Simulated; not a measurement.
A first try at a point defect in a supercell of TaO3, space group Pm-3m, using the program through its Python package.

`defect_tao3.py`
```python
# -*- coding: utf-8 -*-
'''An antisite in a supercell of TaO3, against the perfect cell.'''

import dft as az
import numpy as np

SETTINGS = {
    'occupations': 'gaussian',
    'width_ev': 2.0,
    'cutoff_ev': 420,
    'kgrid': (2, 2, 4),
    'max_scf': 85,
}

system = (
    az.Lattice.of((3.960344, 0.0, 0.0), (0.0, 3.960344, 0.0), (0.0, 0.0, 3.960344))
    .atom('Ta', (0.5, 0.5, 0.5))
    .atom('O', (0.0, 0.5, 0.5))
    .atom('O', (0.5, 0.5, 0.0))
    .atom('O', (0.5, 0.0, 0.5))
)
host = system.supercell(2, 2, 1)
defective = host.substitution('O', at=(0.5, 0.5, 0.5), replaces='Ta')

def with_settings(structure):
    return (
        structure.calculation()
        .occupations(SETTINGS['occupations'], width=SETTINGS['width_ev'])
        .functional(az.Functional.PBESOL)
        .basis(SETTINGS['cutoff_ev'])
        .kpoints(*SETTINGS['kgrid'])
        .scf(max_iterations=SETTINGS['max_scf'])
        .band_table()
    )


perfect = with_settings(host).run(threads=1, pin='off').report
setup = with_settings(defective).forces()
result = setup.run(threads=1, pin='off')
report = result.report

n_host, n_defect = len(perfect['lattice']['sites']), len(report['lattice']['sites'])
print(f'perfect cell: {n_host} atoms, F = {perfect["free_energy_ev"]:.4f} eV')
print(f'defect cell:  {n_defect} atoms, F = {report["free_energy_ev"]:.4f} eV')
# chemical potentials are still to be added to this difference
print(f'difference {report["free_energy_ev"] - perfect["free_energy_ev"]:.4f} eV (no chemical potentials)')

for site in result.lattice.sites:
    print(f'{site.symbol:2s}', ' '.join(f'{v:8.4f}' for v in site.position_ang))

for label, run in (('perfect', perfect), ('defect', report)):
    levels, filled = np.array(run['eigenvalues_ev'][0]), np.array(run['occupations'][0])
    top = int(np.argmin(np.abs(levels - run['fermi_energy_ev'])))
    window = slice(max(top - 3, 0), top + 4)
    print(label, 'levels near E_F at the first k-point:', ', '.join(f'{e - run["fermi_energy_ev"]:.2f} ({f:.2f})' for e, f in zip(levels[window], filled[window])))
```

```console
$ python defect_tao3.py
perfect cell: 16 atoms, F = -45968.0552 eV
defect cell:  16 atoms, F = -36702.9534 eV
difference 9265.1019 eV (no chemical potentials)
O    1.9802   1.9802   1.9802
O    0.0000   1.9802   1.9802
O    1.9802   1.9802   0.0000
O    1.9802   0.0000   1.9802
Ta   1.9802   5.9405   1.9802
O    0.0000   5.9405   1.9802
O    1.9802   5.9405   0.0000
O    1.9802   3.9603   1.9802
Ta   5.9405   1.9802   1.9802
O    3.9603   1.9802   1.9802
O    5.9405   1.9802   0.0000
O    5.9405   0.0000   1.9802
Ta   5.9405   5.9405   1.9802
O    3.9603   5.9405   1.9802
O    5.9405   5.9405   0.0000
O    5.9405   3.9603   1.9802
perfect levels near E_F at the first k-point: -1.48 (1.70), -1.48 (1.70), -1.48 (1.70), -0.71 (1.38), 1.89 (0.18), 1.89 (0.18), 1.89 (0.18)
defect levels near E_F at the first k-point: -1.02 (1.53), -0.79 (1.42), -0.79 (1.42), -0.41 (1.23), 1.41 (0.32), 1.41 (0.32), 2.03 (0.15)
```

No error stopped it. What is wrong with the input all the same?

The fault: the smearing width is far too large. Mended:

```diff
--- before
+++ after
@@ -7,4 +7,3 @@
 SETTINGS = {
-    'occupations': 'gaussian',
-    'width_ev': 2.0,
+    'occupations': 'cold',
     'cutoff_ev': 420,
@@ -27,3 +26,3 @@
         structure.calculation()
-        .occupations(SETTINGS['occupations'], width=SETTINGS['width_ev'])
+        .occupations(SETTINGS['occupations'], width=50 * az.meV)
         .functional(az.Functional.PBESOL)
```

The mended script runs so:

```console
$ python defect_tao3.py
perfect cell: 16 atoms, F = -45961.0178 eV
defect cell:  16 atoms, F = -36692.0667 eV
difference 9268.9511 eV (no chemical potentials)
O    1.9802   1.9802   1.9802
O    0.0000   1.9802   1.9802
O    1.9802   1.9802   0.0000
O    1.9802   0.0000   1.9802
Ta   1.9802   5.9405   1.9802
O    0.0000   5.9405   1.9802
O    1.9802   5.9405   0.0000
O    1.9802   3.9603   1.9802
Ta   5.9405   1.9802   1.9802
O    3.9603   1.9802   1.9802
O    5.9405   1.9802   0.0000
O    5.9405   0.0000   1.9802
Ta   5.9405   5.9405   1.9802
O    3.9603   5.9405   1.9802
O    5.9405   5.9405   0.0000
O    5.9405   3.9603   1.9802
perfect levels near E_F at the first k-point: -0.36 (2.00), -0.31 (2.00), -0.31 (2.00), -0.31 (2.00), 0.44 (0.00), 3.05 (0.00), 3.05 (0.00)
defect levels near E_F at the first k-point: -0.29 (2.00), -0.26 (2.00), -0.26 (2.00), -0.26 (2.00), 0.43 (0.00), 1.59 (0.00), 1.59 (0.00)
```

Reading the output:
- Total energies depend on the potentials; only differences at equal settings carry meaning. A total without «per atom» is that of the cell as typed.
- The cell holds an odd number of electrons and is run without spin, so a magnetic state may lie lower.
- For a metal this k-point mesh is coarse: on a finer one energies can move by several to tens of meV an atom and pressures by half a GPa or more, differences at one mesh by less.
- The atoms stand at ideal sites; relaxing them can change energy and levels by an eV or more.
- The difference holds no chemical potentials.
- Errors of mesh and smearing per atom add up over the supercell, so the energy can be off by tenths of an eV.
- Each cell's levels count from its own Fermi level and aren't aligned; one k-point can hide that the defect cell is metallic.
- This cell is a computed structure, which may not be the phase found in nature.
- Gaps and levels are Kohn-Sham values on a finite set of k-points, without spin-orbit coupling.
- The supercell is small, so the defect meets its images and the energies aren't those of an isolated defect; a partly filled defect level may also lower its energy by spin or distortion. For a charged cell the difference holds no correction, alignment or term for the electrons' reservoir.
- Finished in 24 s on 1 thread of Intel(R) Xeon(R) Platinum 8259CL CPU @ 2.50GHz (Skylake/Cascade Lake), on a shared host, peak memory 0.6 GiB.

(Lines on the test bed's own set-up are left out of the output.)
